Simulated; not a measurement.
**TaOs3: energies, forces and stress near the listed structure**

How do energy, forces, pressure and gap of TaOs3 change under further strains and shifts, distortions that keep the symmetry, other functionals? Each case is one self-consistent run.

Computed with an electronic-structure code (DFT PBEsol, scalar-relativistic, plane waves, PAW, unless a step's input says otherwise).

## Step 1: The structure to begin with

It takes space group P-6m2 (No. 187, hexagonal). Conventional cell: a = 2.788 Å, b = 2.788 Å, c = 9.087 Å, α = 90.00°, β = 90.00°, γ = 120.00°. Ta (site symmetry -6m2) is surrounded by 6 Ta at 2.79 Å and 6 Os at 2.89 Å. Os (site symmetry -6m2) is surrounded by 12 Os at 2.68 to 2.79 Å. Around Os (site symmetry 3m) lie 9 Os at 2.68 to 2.79 Å and 3 Ta at 2.89 Å.

As a file:

```cif
data_structure
_symmetry_space_group_name_H-M 'P 1'
_symmetry_Int_Tables_number 1
_cell_length_a 2.7876
_cell_length_b 2.7876
_cell_length_c 9.0870
_cell_angle_alpha 90.000
_cell_angle_beta 90.000
_cell_angle_gamma 120.000
_cell_volume 61.15
loop_
_atom_site_label
_atom_site_type_symbol
_atom_site_fract_x
_atom_site_fract_y
_atom_site_fract_z
_atom_site_occupancy
Ta1 Ta 0.66667 0.33333 0.00000 1
Os1 Os 0.66667 0.33333 0.50000 1
Os2 Os 0.33333 0.66667 0.26479 1
Os3 Os 0.33333 0.66667 0.73521 1
```

The structure comes from the Materials Project (structure only).

## Step 2: Another functional, on a distorted cell: r2SCAN

Against the listed cell: strain xx, yy, zz, yz, xz, xy = -0.9, -0.9, -0.9, +0.0, +0.0, +0.0 %.

The input, input.yaml:

```yaml
crystal:
  lattice:
    - [2.7613582814, 0.0, 0.0]
    - [-1.3806791407, 2.3914064206, 0.0]
    - [0.0, 0.0, 9.0012967126]
  atoms:
    - { symbol: Ta, position: [0.66666667, 0.33333333, 0.0] }
    - { symbol: Os, position: [0.66666667, 0.33333333, 0.5] }
    - { symbol: Os, position: [0.33333333, 0.66666667, 0.264786] }
    - { symbol: Os, position: [0.33333333, 0.66666667, 0.735214] }
basis:
  ecutwfc: 500
kpoints:
  mp_grid: { grid: [18, 18, 6] }
hamiltonian:
  xc: r2scan
scf:
  occupations: { method: gaussian, width: 0.1 }
output:
  forces: true
  stress: true
  eigenvalues: true
  populations: true
```

Launch:

```
$ dft run input.yaml --threads 1 --pin off --max-ram 1331MiB --backend cpu --events-out ev --progress --plain --runs-dir out
```

Standard output (excerpt; [...] marks lines left out):

```text
Warning: RAYON_NUM_THREADS=1 ignored (pool sized by the plan → 1); use --threads N
[...]
Pseudopotentials: kind: paw
Pseudopotential: Ta, paw, valence charge 13, recommended cutoff 500 eV (meta_gga), Ta.paw
Pseudopotential: Os, paw, valence charge 16, recommended cutoff 500 eV (meta_gga), Os.paw
Functional definition: r2SCAN
[...]
Crystal: 4 atoms, lattice volume = 59.440 Å³
Basis set: ecut = 500 eV, 1473 PW (Γ), exchange–correlation on 96×96×288 points (64 copies of the dense FFT grid, shifted against one another)
Bands: 37, of which v1, the nominal top of the filled ones, is band 31 counted from 1 (30 counted from 0)
Symmetry: 12 space group operations
Space group: P-6m2 (ITA 187), of the structure as read, at distance tolerance 3.9e-5 Å
k-points: 148 of 1944 (time reversal used)
[...]
SCF iter   1: F=—  HF=-44137.038130 eV  |F-HF|=—  |Δ(HF+E_count)|=         —  Δρ=1.40e-2  dr2=2.75e-1  dr2_τ=8.34e-2  ethr=1.77e-3  ⟨swp⟩=5.4  Hψ=19170  notcnv=0
[...]
SCF iter   8: F=-44137.125632 eV  HF=-44137.125632 eV  |F-HF|=2.60e-9  |Δ(HF+E_count)|=   1.73e-7  Δρ=5.94e-6  dr2=2.75e-8  dr2_τ=8.56e-10  ethr=1.64e-10  ⟨swp⟩=6.6  Hψ=21616  notcnv=0
[...]
SCF converged after 8 iterations
Free energy (F): -44137.125632 eV
[...]
E sigma→0 (E₀):  -44137.120586 eV
Entropy (-TS):   -0.010091 eV (-2.523 meV/atom)
Fermi energy:    23.870924 eV
[...]
--- Forces (eV/Å), atoms counted from 1 ---
  atom   1  Ta     0.00000000     0.00000000     0.00000000
  atom   2  Os     0.00000000     0.00000000     0.00000000
  atom   3  Os     0.00000000    -0.00000000     0.14107835
  atom   4  Os     0.00000000    -0.00000000    -0.14107835
[...]
--- Stress (GPa, compression-positive) ---
        1.788348      -0.000000       0.000000
       -0.000000       1.788348       0.000000
        0.000000       0.000000       3.450930
  P = ⅓ Tr σ = 2.3425 GPa (23.425 kbar)
--- Band table (eV; the first three rows and the last of 148) ---
[...]
--- Löwdin populations: 4 sites ---
  site symbol       q [e]
     0     Ta     12.9421
     1     Os     15.7941
     2     Os     15.8086
     3     Os     15.8086
  spilling = 0.010601 (of n_electrons = 61.000000)
```

Wall time 1.8 min (1 thread of an x86-64 CPU, shared host); peak memory 0.67 GiB.

By site:

```tsv
atom	Löwdin electrons
Ta1	12.94
Os2	15.79
Os3	15.81
Os4	15.81
```

The Löwdin counts miss 0.65 of the 61 electrons, which the atomic orbitals do not span, so they are no charges.

## Step 3: A change within the space group

What differs from the listed cell: strain xx, yy, zz, yz, xz, xy = +0.3, +0.3, +3.3, +0.0, +0.0, +0.0 %; atoms moved by 0.06 Å root mean square, at most 0.08 Å.

The input, input.yaml:

```yaml
crystal:
  lattice:
    - [2.7955348187, 0.0, 0.0]
    - [-1.3977674094, 2.4210041701, 0.0]
    - [0.0, 0.0, 9.3853127832]
  atoms:
    - { symbol: Ta, position: [0.66666667, 0.33333333, 0.0] }
    - { symbol: Os, position: [0.66666667, 0.33333333, 0.5] }
    - { symbol: Os, position: [0.33333333, 0.66666667, 0.2741238381] }
    - { symbol: Os, position: [0.33333333, 0.66666667, 0.7258761619] }
basis:
  ecutwfc: 420
kpoints:
  mp_grid: { grid: [18, 18, 6] }
hamiltonian:
  xc: pbesol
scf:
  occupations: { method: gaussian, width: 0.1 }
output:
  forces: true
  stress: true
  eigenvalues: true
```

Launch:

```
$ dft run input.yaml --threads 1 --pin off --max-ram 1331MiB --backend cpu --events-out ev --progress --plain --runs-dir out
```

Standard output (excerpt; [...] marks lines left out):

```text
Warning: RAYON_NUM_THREADS=1 ignored (pool sized by the plan → 1); use --threads N
[...]
[... 1 set-up line as earlier in the session ...]
Pseudopotential: Ta, paw, valence charge 13, recommended cutoff 420 eV (normal), Ta.paw
Pseudopotential: Os, paw, valence charge 16, recommended cutoff 420 eV (normal), Os.paw
Functional definition: PBEsol
[...]
Crystal: 4 atoms, lattice volume = 63.520 Å³
Basis set: ecut = 420 eV, 1267 PW (Γ), exchange–correlation on 40×40×128 points (8 copies of the dense FFT grid, shifted against one another)
Bands: 37, of which v1, the nominal top of the filled ones, is band 31 counted from 1 (30 counted from 0)
[... 1 set-up line as earlier in the session ...]
Space group: P-6m2 (ITA 187), of the structure as read, at distance tolerance 4.0e-5 Å
k-points: 148 of 1944 (time reversal used)
[...]
SCF iter   1: F=—  HF=-43559.239681 eV  |F-HF|=—  |Δ(HF+E_count)|=         —  Δρ=1.12e-2  dr2=1.13e-1  ethr=1.77e-3  ⟨swp⟩=5.0  Hψ=18468  notcnv=0
[...]
SCF iter   6: F=-43559.227324 eV  HF=-43559.227324 eV  |F-HF|=4.27e-8  |Δ(HF+E_count)|=   2.49e-7  Δρ=8.03e-6  dr2=6.26e-8  ethr=1.64e-10  ⟨swp⟩=6.2  Hψ=21764  notcnv=0
[...]
SCF converged after 6 iterations
Free energy (F): -43559.227324 eV
[...]
E sigma→0 (E₀):  -43559.222142 eV
Entropy (-TS):   -0.010363 eV (-2.591 meV/atom)
Fermi energy:    22.107277 eV
[...]
--- Forces (eV/Å), atoms counted from 1 ---
  atom   1  Ta     0.00000000    -0.00000000     0.00000000
  atom   2  Os    -0.00000000    -0.00000000     0.00000000
  atom   3  Os    -0.00000000     0.00000000    -0.54761527
  atom   4  Os     0.00000000     0.00000000     0.54761527
[...]
--- Stress (GPa, compression-positive) ---
      -16.114041      -0.000000       0.000000
       -0.000000     -16.114041       0.000000
        0.000000       0.000000     -23.145056
  P = ⅓ Tr σ = -18.4577 GPa (-184.577 kbar)
--- Band table (eV; the first three rows and the last of 148) ---
[...]
```

Run time: 43 s. Hardware: 1 thread of an x86-64 CPU, shared host; peak memory 0.52 GiB.

## Step 4: A distortion of lower symmetry

Against the listed cell: strain xx, yy, zz, yz, xz, xy = -0.4, -1.8, -7.1, +2.4, +1.4, -1.2 %; atoms moved by 0.15 Å root mean square, at most 0.23 Å.

The input, input.yaml:

```yaml
crystal:
  lattice:
    - [2.7766903332, -0.0328663438, 0.0383858824]
    - [-1.4168082553, 2.3882606571, 0.0383850625]
    - [0.125127811, 0.21672464, 8.4441735396]
  atoms:
    - { symbol: Ta, position: [0.6199803646, 0.3800196354, 0.0] }
    - { symbol: Os, position: [0.6895456972, 0.3104543028, 0.5] }
    - { symbol: Os, position: [0.3113100017, 0.6208360636, 0.2686671761] }
    - { symbol: Os, position: [0.3791639364, 0.6886899983, 0.7313328239] }
basis:
  ecutwfc: 420
kpoints:
  mp_grid: { grid: [16, 16, 6] }
hamiltonian:
  xc: pbesol
scf:
  occupations: { method: gaussian, width: 0.1 }
output:
  forces: true
  stress: true
  eigenvalues: true
```

Launch:

```
$ dft run input.yaml --threads 1 --pin off --max-ram 1331MiB --backend cpu --events-out ev --progress --plain --runs-dir out
```

Standard output (excerpt; [...] marks lines left out):

```text
Warning: crystal.lattice misses the space group found at crystal.symmetry.tolerance 1.0e-5 in a digit that the deck types, which is why this is a warning: making the lattice exact moves one of its numbers by a whole unit of that number's last typed decimal, or more. The operation that it [...]
Warning: RAYON_NUM_THREADS=1 ignored (pool sized by the plan → 1); use --threads N
[...]
[... 4 set-up lines as earlier in the session ...]
[...]
Crystal: 4 atoms, lattice volume = 55.557 Å³
Basis set: ecut = 420 eV, 1087 PW (Γ), exchange–correlation on 40×40×120 points (8 copies of the dense FFT grid, shifted against one another)
Bands: 37, of which v1, the nominal top of the filled ones, is band 31 counted from 1 (30 counted from 0)
Symmetry: 2 space group operations
Space group: C2 (ITA 5), of the structure as read, at distance tolerance 3.8e-5 Å
k-points: 418 of 1536 (time reversal used)
[...]
SCF iter   1: F=—  HF=-43558.353411 eV  |F-HF|=—  |Δ(HF+E_count)|=         —  Δρ=1.48e-2  dr2=1.22e-1  ethr=1.77e-3  ⟨swp⟩=5.4  Hψ=54123  notcnv=0
[...]
SCF iter   6: F=-43558.331708 eV  HF=-43558.331708 eV  |F-HF|=2.14e-8  |Δ(HF+E_count)|=   1.17e-7  Δρ=5.13e-6  dr2=2.78e-8  ethr=1.64e-10  ⟨swp⟩=7.4  Hψ=60114  notcnv=0
[...]
SCF converged after 6 iterations
Free energy (F): -43558.331708 eV
[...]
E sigma→0 (E₀):  -43558.324629 eV
Entropy (-TS):   -0.014158 eV (-3.540 meV/atom)
Fermi energy:    25.885322 eV
[...]
--- Forces (eV/Å), atoms counted from 1 ---
  atom   1  Ta     0.76670187    -0.44265550    -0.00000003
  atom   2  Os    -1.39821226     0.80725818     0.00000005
  atom   3  Os     1.17070398     1.29851208    -2.56888105
  atom   4  Os    -0.53919222    -1.66311554     2.56888102
[...]
--- Stress (GPa, compression-positive) ---
       17.480076       5.144468     -10.793447
        5.144468      23.420398     -18.694802
      -10.793446     -18.694801      63.901190
  P = ⅓ Tr σ = 34.9339 GPa (349.339 kbar)
--- Band table (eV; the first three rows and the last of 418) ---
[...]
```

It took 1.7 min on 1 thread of an x86-64 CPU, shared host; peak memory 0.84 GiB.

## Step 5: Summary of results

| step | case | energy (meV/atom) | pressure (GPa) | largest force (eV/Å) | gap on the mesh (eV) |
| --- | --- | --- | --- | --- | --- |
| 2 | another functional, on a distorted cell: r2SCAN | n/a | 2.3 | 0.14 | 0.00 |
| 3 | a change within the space group | +0.0 | -18.5 | 0.55 | 0.00 |
| 4 | a distortion of lower symmetry | +224.4* | 34.9 | 3.11 | 0.00 |

Energies are counted from step 3, with the smearing taken to zero; a star marks another k mesh, which can shift energies by itself, so starred rows don't rank against the others. Other atoms or functionals have another zero of energy (n/a). A gap of 0.00 means none on the mesh at this level.

In words: Among the distorted cells of the listed formula and level the largest force, 3.11 eV/Å, comes in step 4, shared by 2 atoms. The distorted cells of the listed formula and level show no gap on the mesh. The runs treat Os, Ta without spin-orbit coupling.
